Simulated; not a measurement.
**CH₄As (doublet): wB97M-V, B2PLYP, RPA-PBE over vertical spin and charge gaps and displaced geometries, cc-pVDZ**

How well do these functionals follow the top wave-function level for CH₄As (doublet) over vertical spin and charge gaps and displaced geometries?

The runs use an electronic-structure code, Gaussian basis; cc-pVDZ, all electrons in the functionals, frozen cores in the correlation of double hybrids and RPA.

Plan: wB97M-V, B2PLYP, RPA-PBE, at charge 0, doublet; charge 0, quartet; charge 1, singlet; charge 1, triplet; displaced geometry v1; displaced geometry v2.

19 further runs of the same task are left out: 1 for a known fault of the program, 7 that didn't finish, 11 set aside as unsound or not needed.

## (1) What is computed

The geometry is a PBE0/def2-TZVP stationary point (not a proven minimum). No spin-orbit coupling is included. The filled d shell of As may be among the frozen orbitals whatever the setting's name suggests; the logs give the count.

6 atoms, charge 0, spin multiplicity 2.

Atoms are counted from 1 here; the program's logs count them from 0.

Bond lengths: C1–As2 1.967 Å, C1–H3 1.091 Å, C1–H4 1.090 Å, C1–H5 1.091 Å, As2–H6 1.530 Å. Angles: As2–C1–H3 110.4°, As2–C1–H4 109.1°, As2–C1–H5 110.4°, H3–C1–H4 109.2°, H3–C1–H5 108.6°, H4–C1–H5 109.2°, C1–As2–H6 94.2°.

No dispersion term is added; wB97M-V holds VV10 nonlocal correlation.

The geometry shown and the zero of energy belong to the point charge 0, doublet. The yardstick, UCCSDT(Q), and other wave-function levels (R restricted, U unrestricted, valence and pair active spaces) come from earlier runs.

## (2) wB97M-V, charge 0, doublet

Contents of in.yaml:

```yaml
crystal:
  periodic: [false, false, false]
  atoms:
    - {symbol: C, position_ang: [0.000000, -0.031759, 1.630734]}
    - {symbol: As, position_ang: [0.000000, 0.026825, -0.335621]}
    - {symbol: H, position_ang: [-0.886340, -0.553826, 1.995085]}
    - {symbol: H, position_ang: [0.000000, 0.987067, 2.017353]}
    - {symbol: H, position_ang: [0.886340, -0.553826, 1.995085]}
    - {symbol: H, position_ang: [0.000000, -1.494918, -0.492322]}
basis:
  gaussian: {orbitals: cc-pVDZ}
magnetization: {spin_polarized: true, initial_magnetization: 1}
hamiltonian: {xc: {name: wB97M-V}}
output: {forces: true, orbitals: {seedname: orbitals}}
```

Started as:

```
$ dft run in.yaml --threads 1 --pin off --events-out ev --progress --plain --max-ram 2393MiB
```

What it wrote, shortened:

```text
Functional definition: wB97M-V
  name "wB97M-V"
  cite "Mardirossian & Head-Gordon, J. Chem. Phys. 144, 214110 (2016) doi:10.1063/1.4952647"
  cite "Becke, J. Chem. Phys. 107, 8554 (1997) doi:10.1063/1.475007"
  cite "Vydrov & Van Voorhis, J. Chem. Phys. 133, 244103 (2010) doi:10.1063/1.3521275"
  # Of w^i u^j: cxij and so on, Table III.
[...]
  gx(w, u) = 1 - cx + cx01*u + cx10*w
  gss(w, u) = css00 + css04*u^4 + css10*w + css20*w^2 + css43*w^4*u^3
  gos(w, u) = cos00 + cos10*w + (cos20 + cos21*u)*w^2 + (cos60 + cos61*u)*w^6
[...]
      + integral(e_c_pw_mod_opposite_spin*gos(b97_w_opposite, b97_u_opposite)) + vv10(b, c)
633 factors; integrals over basis functions are off by at most 1.2e-3 eV
197 factors; integrals over basis functions are off by at most 7.0e-6 eV
[...]
mean field -61937.55619615 eV, -2276.1632074249 hartree, gradient 4.7e-5 eV, S^2 0.752797; 0 other end points of the search recorded, 0 dependent functions left out
[...]
reference -61937.55622729 eV, -2276.1632085696 hartree; 22, 21 occupied and 39, 40 virtual orbitals, 633 factors
Total energy: -61937.55622729 eV, -2276.1632085696 hartree
Atom 0 at     0.000000    -0.031759     1.630734 Å, force    -0.000000    -0.003369    -0.299266 eV/Å
Atom 1 at     0.000000     0.026825    -0.335621 Å, force     0.000000     0.009963    -0.069010 eV/Å
Atom 2 at    -0.886340    -0.553826     1.995085 Å, force    -0.227946    -0.135146     0.119679 eV/Å
Atom 3 at     0.000000     0.987067     2.017353 Å, force     0.000000     0.262006     0.119769 eV/Å
Atom 4 at     0.886340    -0.553826     1.995085 Å, force     0.227946    -0.135146     0.119679 eV/Å
Atom 5 at     0.000000    -1.494918    -0.492322 Å, force     0.000000     0.001691     0.009150 eV/Å
Dipole moment:     0.000000    -0.056138     0.192475 e Å
```

It took 22 s on 1 thread of Arm Neoverse N1, shared host; peak memory 0.25 GiB.

From the report: ⟨S²⟩ of the determinant 0.753 (pure doublet: 0.75).

## (3) wB97M-V, charge 0, quartet

in.yaml, as its differences from that of step 2:

```diff
@@ -11,3 +11,3 @@
   gaussian: {orbitals: cc-pVDZ}
-magnetization: {spin_polarized: true, initial_magnetization: 1}
+magnetization: {spin_polarized: true, initial_magnetization: 3}
 hamiltonian: {xc: {name: wB97M-V}}
```

The command is unchanged.

What it wrote, shortened:

```text
Functional definition: wB97M-V
  name "wB97M-V"
  cite "Mardirossian & Head-Gordon, J. Chem. Phys. 144, 214110 (2016) doi:10.1063/1.4952647"
  cite "Becke, J. Chem. Phys. 107, 8554 (1997) doi:10.1063/1.475007"
  cite "Vydrov & Van Voorhis, J. Chem. Phys. 133, 244103 (2010) doi:10.1063/1.3521275"
  # Of w^i u^j: cxij and so on, Table III.
[...]
  gx(w, u) = 1 - cx + cx01*u + cx10*w
  gss(w, u) = css00 + css04*u^4 + css10*w + css20*w^2 + css43*w^4*u^3
  gos(w, u) = cos00 + cos10*w + (cos20 + cos21*u)*w^2 + (cos60 + cos61*u)*w^6
[...]
      + integral(e_c_pw_mod_opposite_spin*gos(b97_w_opposite, b97_u_opposite)) + vv10(b, c)
633 factors; integrals over basis functions are off by at most 1.2e-3 eV
197 factors; integrals over basis functions are off by at most 7.0e-6 eV
[...]
mean field -61931.52158547 eV, -2275.9414395730 hartree, gradient 2.3e-5 eV, S^2 3.752506; 2 other end points of the search recorded, 0 dependent functions left out
[...]
reference -61931.52161626 eV, -2275.9414407044 hartree; 23, 20 occupied and 38, 41 virtual orbitals, 633 factors
Total energy: -61931.52161626 eV, -2275.9414407044 hartree
Atom 0 at     0.000000    -0.031759     1.630734 Å, force    -0.000000     0.336396     1.308309 eV/Å
Atom 1 at     0.000000     0.026825    -0.335621 Å, force    -0.000000     2.554119    -1.178265 eV/Å
Atom 2 at    -0.886340    -0.553826     1.995085 Å, force    -0.544999    -0.306824    -0.135496 eV/Å
Atom 3 at     0.000000     0.987067     2.017353 Å, force     0.000000     0.226896     0.117340 eV/Å
Atom 4 at     0.886340    -0.553826     1.995085 Å, force     0.544999    -0.306824    -0.135496 eV/Å
Atom 5 at     0.000000    -1.494918    -0.492322 Å, force    -0.000000    -2.503762     0.023608 eV/Å
Dipole moment:     0.000000     0.069373     0.153349 e Å
```

It took 32 s on 1 thread of Arm Neoverse N1, shared host; peak memory 0.25 GiB.

From the report: ⟨S²⟩ of the determinant 3.753 (pure quartet: 3.75).

From charge 0, doublet: +139.2 kcal/mol.

## (4) wB97M-V, charge 1, singlet

in.yaml, as its differences from that of step 3:

```diff
@@ -11,3 +11,4 @@
   gaussian: {orbitals: cc-pVDZ}
-magnetization: {spin_polarized: true, initial_magnetization: 3}
+total_charge: 1
+magnetization: {spin_polarized: true, initial_magnetization: 0}
 hamiltonian: {xc: {name: wB97M-V}}
```

Launched as before.

What it wrote, shortened:

```text
Functional definition: wB97M-V
  name "wB97M-V"
  cite "Mardirossian & Head-Gordon, J. Chem. Phys. 144, 214110 (2016) doi:10.1063/1.4952647"
  cite "Becke, J. Chem. Phys. 107, 8554 (1997) doi:10.1063/1.475007"
  cite "Vydrov & Van Voorhis, J. Chem. Phys. 133, 244103 (2010) doi:10.1063/1.3521275"
  # Of w^i u^j: cxij and so on, Table III.
[...]
  gx(w, u) = 1 - cx + cx01*u + cx10*w
  gss(w, u) = css00 + css04*u^4 + css10*w + css20*w^2 + css43*w^4*u^3
  gos(w, u) = cos00 + cos10*w + (cos20 + cos21*u)*w^2 + (cos60 + cos61*u)*w^6
[...]
      + integral(e_c_pw_mod_opposite_spin*gos(b97_w_opposite, b97_u_opposite)) + vv10(b, c)
633 factors; integrals over basis functions are off by at most 1.2e-3 eV
197 factors; integrals over basis functions are off by at most 7.0e-6 eV
[...]
mean field -61929.01248146 eV, -2275.8492317013 hartree, gradient 1.2e-5 eV, S^2 0.000000; 1 other end points of the search recorded, 0 dependent functions left out
[...]
reference -61929.01251298 eV, -2275.8492328596 hartree; 21, 21 occupied and 40, 40 virtual orbitals, 633 factors
Total energy: -61929.01251298 eV, -2275.8492328596 hartree
Atom 0 at     0.000000    -0.031759     1.630734 Å, force    -0.000000     0.802347    -1.162347 eV/Å
Atom 1 at     0.000000     0.026825    -0.335621 Å, force    -0.000000    -0.223479     1.140394 eV/Å
Atom 2 at    -0.886340    -0.553826     1.995085 Å, force    -0.357601    -0.444373     0.010113 eV/Å
Atom 3 at     0.000000     0.987067     2.017353 Å, force    -0.000000     0.270247     0.033138 eV/Å
Atom 4 at     0.886340    -0.553826     1.995085 Å, force     0.357601    -0.444373     0.010113 eV/Å
Atom 5 at     0.000000    -1.494918    -0.492322 Å, force     0.000000     0.039630    -0.031410 eV/Å
Dipole moment:     0.000000    -0.150616     0.167381 e Å
```

It took 27 s on 1 thread of Arm Neoverse N1, shared host; peak memory 0.25 GiB.

From the report: ⟨S²⟩ of the determinant 0.000 (pure singlet: 0.00).

From charge 0, doublet: +197.0 kcal/mol.

## (5) wB97M-V, charge 1, triplet

in.yaml, as its differences from that of step 4:

```diff
@@ -12,4 +12,4 @@
 total_charge: 1
-magnetization: {spin_polarized: true, initial_magnetization: 0}
+magnetization: {spin_polarized: true, initial_magnetization: 2}
 hamiltonian: {xc: {name: wB97M-V}}
-output: {forces: true, orbitals: {seedname: orbitals}}
+output: {orbitals: {seedname: orbitals}}
```

Launched as before.

What it wrote, shortened:

```text
Functional definition: wB97M-V
  name "wB97M-V"
  cite "Mardirossian & Head-Gordon, J. Chem. Phys. 144, 214110 (2016) doi:10.1063/1.4952647"
  cite "Becke, J. Chem. Phys. 107, 8554 (1997) doi:10.1063/1.475007"
  cite "Vydrov & Van Voorhis, J. Chem. Phys. 133, 244103 (2010) doi:10.1063/1.3521275"
  # Of w^i u^j: cxij and so on, Table III.
[...]
  gx(w, u) = 1 - cx + cx01*u + cx10*w
  gss(w, u) = css00 + css04*u^4 + css10*w + css20*w^2 + css43*w^4*u^3
  gos(w, u) = cos00 + cos10*w + (cos20 + cos21*u)*w^2 + (cos60 + cos61*u)*w^6
[...]
      + integral(e_c_pw_mod_opposite_spin*gos(b97_w_opposite, b97_u_opposite)) + vv10(b, c)
633 factors; integrals over basis functions are off by at most 1.2e-3 eV
197 factors; integrals over basis functions are off by at most 7.0e-6 eV
[...]
mean field -61927.61420718 eV, -2275.7978460693 hartree, gradient 4.3e-5 eV, S^2 2.002321; 0 other end points of the search recorded, 0 dependent functions left out
reference -61927.61423778 eV, -2275.7978471938 hartree; 22, 20 occupied and 39, 41 virtual orbitals, 633 factors
Total energy: -61927.61423778 eV, -2275.7978471938 hartree
```

It took 21 s on 1 thread of Arm Neoverse N1, shared host; peak memory 0.25 GiB.

From the report: ⟨S²⟩ of the determinant 2.002 (pure triplet: 2.00).

From charge 0, doublet: +229.3 kcal/mol.

## (6) wB97M-V, displaced geometry v1

Contents of in.yaml:

```yaml
crystal:
  periodic: [false, false, false]
  atoms:
    - {symbol: C, position_ang: [0.002247, -0.018503, 1.642042]}
    - {symbol: As, position_ang: [0.001414, 0.023939, -0.335466]}
    - {symbol: H, position_ang: [-0.836962, -0.497402, 1.952626]}
    - {symbol: H, position_ang: [-0.053399, 0.980676, 2.004697]}
    - {symbol: H, position_ang: [0.790557, -0.544037, 1.930939]}
    - {symbol: H, position_ang: [-0.032073, -1.498148, -0.519283]}
basis:
  gaussian: {orbitals: cc-pVDZ}
magnetization: {spin_polarized: true, initial_magnetization: 1}
hamiltonian: {xc: {name: wB97M-V}}
output: {orbitals: {seedname: orbitals}}
```

Launched as before.

What it wrote, shortened:

```text
Functional definition: wB97M-V
  name "wB97M-V"
  cite "Mardirossian & Head-Gordon, J. Chem. Phys. 144, 214110 (2016) doi:10.1063/1.4952647"
  cite "Becke, J. Chem. Phys. 107, 8554 (1997) doi:10.1063/1.475007"
  cite "Vydrov & Van Voorhis, J. Chem. Phys. 133, 244103 (2010) doi:10.1063/1.3521275"
  # Of w^i u^j: cxij and so on, Table III.
[...]
  gx(w, u) = 1 - cx + cx01*u + cx10*w
  gss(w, u) = css00 + css04*u^4 + css10*w + css20*w^2 + css43*w^4*u^3
  gos(w, u) = cos00 + cos10*w + (cos20 + cos21*u)*w^2 + (cos60 + cos61*u)*w^6
[...]
      + integral(e_c_pw_mod_opposite_spin*gos(b97_w_opposite, b97_u_opposite)) + vv10(b, c)
631 factors; integrals over basis functions are off by at most 1.2e-3 eV
197 factors; integrals over basis functions are off by at most 6.5e-6 eV
[...]
mean field -61937.11931323 eV, -2276.1471522737 hartree, gradient 4.7e-5 eV, S^2 0.752798; 0 other end points of the search recorded, 0 dependent functions left out
reference -61937.11934395 eV, -2276.1471534030 hartree; 22, 21 occupied and 39, 40 virtual orbitals, 631 factors
Total energy: -61937.11934395 eV, -2276.1471534030 hartree
```

It took 18 s on 1 thread of Arm Neoverse N1, shared host; peak memory 0.25 GiB.

From the report: ⟨S²⟩ of the determinant 0.753 (pure doublet: 0.75).

From charge 0, doublet: +10.1 kcal/mol.

## (7) wB97M-V, displaced geometry v2

Contents of in.yaml:

```yaml
crystal:
  periodic: [false, false, false]
  atoms:
    - {symbol: C, position_ang: [0.137750, -0.035553, 1.622498]}
    - {symbol: As, position_ang: [-0.027124, 0.031405, -0.332263]}
    - {symbol: H, position_ang: [-0.836844, -0.581670, 1.990263]}
    - {symbol: H, position_ang: [0.132605, 0.903953, 2.030745]}
    - {symbol: H, position_ang: [0.915886, -0.656073, 1.905594]}
    - {symbol: H, position_ang: [0.163076, -1.576902, -0.562847]}
basis:
  gaussian: {orbitals: cc-pVDZ}
magnetization: {spin_polarized: true, initial_magnetization: 1}
hamiltonian: {xc: {name: wB97M-V}}
output: {orbitals: {seedname: orbitals}}
```

The command is unchanged.

What it wrote, shortened:

```text
Functional definition: wB97M-V
  name "wB97M-V"
  cite "Mardirossian & Head-Gordon, J. Chem. Phys. 144, 214110 (2016) doi:10.1063/1.4952647"
  cite "Becke, J. Chem. Phys. 107, 8554 (1997) doi:10.1063/1.475007"
  cite "Vydrov & Van Voorhis, J. Chem. Phys. 133, 244103 (2010) doi:10.1063/1.3521275"
  # Of w^i u^j: cxij and so on, Table III.
[...]
  gx(w, u) = 1 - cx + cx01*u + cx10*w
  gss(w, u) = css00 + css04*u^4 + css10*w + css20*w^2 + css43*w^4*u^3
  gos(w, u) = cos00 + cos10*w + (cos20 + cos21*u)*w^2 + (cos60 + cos61*u)*w^6
[...]
      + integral(e_c_pw_mod_opposite_spin*gos(b97_w_opposite, b97_u_opposite)) + vv10(b, c)
633 factors; integrals over basis functions are off by at most 1.2e-3 eV
197 factors; integrals over basis functions are off by at most 8.1e-6 eV
[...]
mean field -61937.17415987 eV, -2276.1491678507 hartree, gradient 6.0e-5 eV, S^2 0.752939; 0 other end points of the search recorded, 0 dependent functions left out
reference -61937.17419112 eV, -2276.1491689991 hartree; 22, 21 occupied and 39, 40 virtual orbitals, 633 factors
Total energy: -61937.17419112 eV, -2276.1491689991 hartree
```

It took 19 s on 1 thread of Arm Neoverse N1, shared host; peak memory 0.25 GiB.

From the report: ⟨S²⟩ of the determinant 0.753 (pure doublet: 0.75).

From charge 0, doublet: +8.8 kcal/mol.

## (8) B2PLYP, charge 0, doublet

Contents of in.yaml:

```yaml
crystal:
  periodic: [false, false, false]
  atoms:
    - {symbol: C, position_ang: [0.000000, -0.031759, 1.630734]}
    - {symbol: As, position_ang: [0.000000, 0.026825, -0.335621]}
    - {symbol: H, position_ang: [-0.886340, -0.553826, 1.995085]}
    - {symbol: H, position_ang: [0.000000, 0.987067, 2.017353]}
    - {symbol: H, position_ang: [0.886340, -0.553826, 1.995085]}
    - {symbol: H, position_ang: [0.000000, -1.494918, -0.492322]}
basis:
  gaussian: {orbitals: cc-pVDZ}
magnetization: {spin_polarized: true, initial_magnetization: 1}
hamiltonian: {xc: {name: B2PLYP}}
correlation: {electrons: outside_noble_gas}
```

Same command.

What it wrote, shortened:

```text
Functional definition: B2PLYP
  name "B2PLYP"
  cite "Grimme, J. Chem. Phys. 124, 034108 (2006) doi:10.1063/1.2148954"
  cite "Becke, Phys. Rev. A 38, 3098 (1988) doi:10.1103/PhysRevA.38.3098"
  cite "Lee, Yang & Parr, Phys. Rev. B 37, 785 (1988) doi:10.1103/PhysRevB.37.785"
[...]
633 factors; integrals over basis functions are off by at most 1.2e-3 eV
[...]
mean field -61926.81281218 eV, -2275.7683953462 hartree, gradient 4.9e-6 eV, S^2 0.755572; 0 other end points of the search recorded, 0 dependent functions left out
15 core orbitals not correlated: weight in the atoms' cores, before any rotation towards them, 1.000 or more for the frozen orbitals, at most 0.000 for the correlated occupied ones
reference -61926.81293298 eV, -2275.7683997856 hartree; 7, 6 occupied and 39, 40 virtual orbitals, 633 factors
second order -8.11202623 eV of doubles, -0.00000000 eV of singles
Total energy: -61929.00318006 eV, -2275.8488898812 hartree
```

Run time: 5 s. Hardware: 1 thread of Arm Neoverse N1, shared host.

From the report: ⟨S²⟩ of the determinant 0.756 (pure doublet: 0.75).

## (9) B2PLYP, charge 0, quartet

in.yaml, as its differences from that of step 8:

```diff
@@ -11,3 +11,3 @@
   gaussian: {orbitals: cc-pVDZ}
-magnetization: {spin_polarized: true, initial_magnetization: 1}
+magnetization: {spin_polarized: true, initial_magnetization: 3}
 hamiltonian: {xc: {name: B2PLYP}}
```

The command is unchanged.

What it wrote, shortened:

```text
Functional definition: B2PLYP
  name "B2PLYP"
  cite "Grimme, J. Chem. Phys. 124, 034108 (2006) doi:10.1063/1.2148954"
  cite "Becke, Phys. Rev. A 38, 3098 (1988) doi:10.1103/PhysRevA.38.3098"
  cite "Lee, Yang & Parr, Phys. Rev. B 37, 785 (1988) doi:10.1103/PhysRevB.37.785"
[...]
633 factors; integrals over basis functions are off by at most 1.2e-3 eV
[...]
mean field -61920.93852337 eV, -2275.5525192143 hartree, gradient 5.3e-6 eV, S^2 3.754799; 2 other end points of the search recorded, 0 dependent functions left out
15 core orbitals not correlated: weight in the atoms' cores, before any rotation towards them, 1.000 or more for the frozen orbitals, at most 0.000 for the correlated occupied ones
reference -61920.93864277 eV, -2275.5525236023 hartree; 8, 5 occupied and 38, 41 virtual orbitals, 633 factors
second order -7.77942063 eV of doubles, -0.00000000 eV of singles
Total energy: -61923.03908635 eV, -2275.6297134798 hartree
```

Wall time 8.5 s (1 thread of Arm Neoverse N1, shared host).

From the report: ⟨S²⟩ of the determinant 3.755 (pure quartet: 3.75).

From charge 0, doublet: +137.5 kcal/mol.

## (10) B2PLYP, charge 1, singlet

in.yaml, as its differences from that of step 9:

```diff
@@ -11,3 +11,4 @@
   gaussian: {orbitals: cc-pVDZ}
-magnetization: {spin_polarized: true, initial_magnetization: 3}
+total_charge: 1
+magnetization: {spin_polarized: true, initial_magnetization: 0}
 hamiltonian: {xc: {name: B2PLYP}}
```

Launched as before.

What it wrote, shortened:

```text
Functional definition: B2PLYP
  name "B2PLYP"
  cite "Grimme, J. Chem. Phys. 124, 034108 (2006) doi:10.1063/1.2148954"
  cite "Becke, Phys. Rev. A 38, 3098 (1988) doi:10.1103/PhysRevA.38.3098"
  cite "Lee, Yang & Parr, Phys. Rev. B 37, 785 (1988) doi:10.1103/PhysRevB.37.785"
[...]
633 factors; integrals over basis functions are off by at most 1.2e-3 eV
[...]
mean field -61918.36114590 eV, -2275.4578023394 hartree, gradient 8.7e-6 eV, S^2 0.000000; 2 other end points of the search recorded, 0 dependent functions left out
15 core orbitals not correlated: weight in the atoms' cores, before any rotation towards them, 1.000 or more for the frozen orbitals, at most 0.000 for the correlated occupied ones
reference -61918.36126818 eV, -2275.4578068329 hartree; 6, 6 occupied and 40, 40 virtual orbitals, 633 factors
second order -7.88752588 eV of doubles, -0.00000000 eV of singles
Total energy: -61920.49090017 eV, -2275.5360693649 hartree
```

Wall time 9.5 s (1 thread of Arm Neoverse N1, shared host).

From the report: ⟨S²⟩ of the determinant 0.000 (pure singlet: 0.00).

From charge 0, doublet: +196.3 kcal/mol.

## (11) B2PLYP, charge 1, triplet

in.yaml, as its differences from that of step 10:

```diff
@@ -12,3 +12,3 @@
 total_charge: 1
-magnetization: {spin_polarized: true, initial_magnetization: 0}
+magnetization: {spin_polarized: true, initial_magnetization: 2}
 hamiltonian: {xc: {name: B2PLYP}}
```

Same command.

What it wrote, shortened:

```text
Functional definition: B2PLYP
  name "B2PLYP"
  cite "Grimme, J. Chem. Phys. 124, 034108 (2006) doi:10.1063/1.2148954"
  cite "Becke, Phys. Rev. A 38, 3098 (1988) doi:10.1103/PhysRevA.38.3098"
  cite "Lee, Yang & Parr, Phys. Rev. B 37, 785 (1988) doi:10.1103/PhysRevB.37.785"
[...]
633 factors; integrals over basis functions are off by at most 1.2e-3 eV
[...]
mean field -61917.14141756 eV, -2275.4129781496 hartree, gradient 3.3e-6 eV, S^2 2.004657; 2 other end points of the search recorded, 0 dependent functions left out
15 core orbitals not correlated: weight in the atoms' cores, before any rotation towards them, 1.000 or more for the frozen orbitals, at most 0.000 for the correlated occupied ones
reference -61917.14153932 eV, -2275.4129826240 hartree; 7, 5 occupied and 39, 41 virtual orbitals, 633 factors
second order -7.34868990 eV of doubles, -0.00000000 eV of singles
Total energy: -61919.12568559 eV, -2275.4858986546 hartree
```

It took 7.5 s on 1 thread of Arm Neoverse N1, shared host.

From the report: ⟨S²⟩ of the determinant 2.005 (pure triplet: 2.00).

From charge 0, doublet: +227.8 kcal/mol.

## (12) B2PLYP, displaced geometry v1

Contents of in.yaml:

```yaml
crystal:
  periodic: [false, false, false]
  atoms:
    - {symbol: C, position_ang: [0.002247, -0.018503, 1.642042]}
    - {symbol: As, position_ang: [0.001414, 0.023939, -0.335466]}
    - {symbol: H, position_ang: [-0.836962, -0.497402, 1.952626]}
    - {symbol: H, position_ang: [-0.053399, 0.980676, 2.004697]}
    - {symbol: H, position_ang: [0.790557, -0.544037, 1.930939]}
    - {symbol: H, position_ang: [-0.032073, -1.498148, -0.519283]}
basis:
  gaussian: {orbitals: cc-pVDZ}
magnetization: {spin_polarized: true, initial_magnetization: 1}
hamiltonian: {xc: {name: B2PLYP}}
correlation: {electrons: outside_noble_gas}
```

Launched as before.

What it wrote, shortened:

```text
Functional definition: B2PLYP
  name "B2PLYP"
  cite "Grimme, J. Chem. Phys. 124, 034108 (2006) doi:10.1063/1.2148954"
  cite "Becke, Phys. Rev. A 38, 3098 (1988) doi:10.1103/PhysRevA.38.3098"
  cite "Lee, Yang & Parr, Phys. Rev. B 37, 785 (1988) doi:10.1103/PhysRevB.37.785"
[...]
631 factors; integrals over basis functions are off by at most 1.2e-3 eV
[...]
mean field -61926.40364100 eV, -2275.7533585829 hartree, gradient 3.2e-6 eV, S^2 0.755567; 0 other end points of the search recorded, 0 dependent functions left out
15 core orbitals not correlated: weight in the atoms' cores, before any rotation towards them, 1.000 or more for the frozen orbitals, at most 0.000 for the correlated occupied ones
reference -61926.40376215 eV, -2275.7533630351 hartree; 7, 6 occupied and 39, 40 virtual orbitals, 631 factors
second order -7.98546370 eV of doubles, -0.00000000 eV of singles
Total energy: -61928.55983735 eV, -2275.8325973372 hartree
```

Wall time 5.5 s (1 thread of Arm Neoverse N1, shared host).

From the report: ⟨S²⟩ of the determinant 0.756 (pure doublet: 0.75).

From charge 0, doublet: +10.2 kcal/mol.

(Continued in part 2 of 2.)
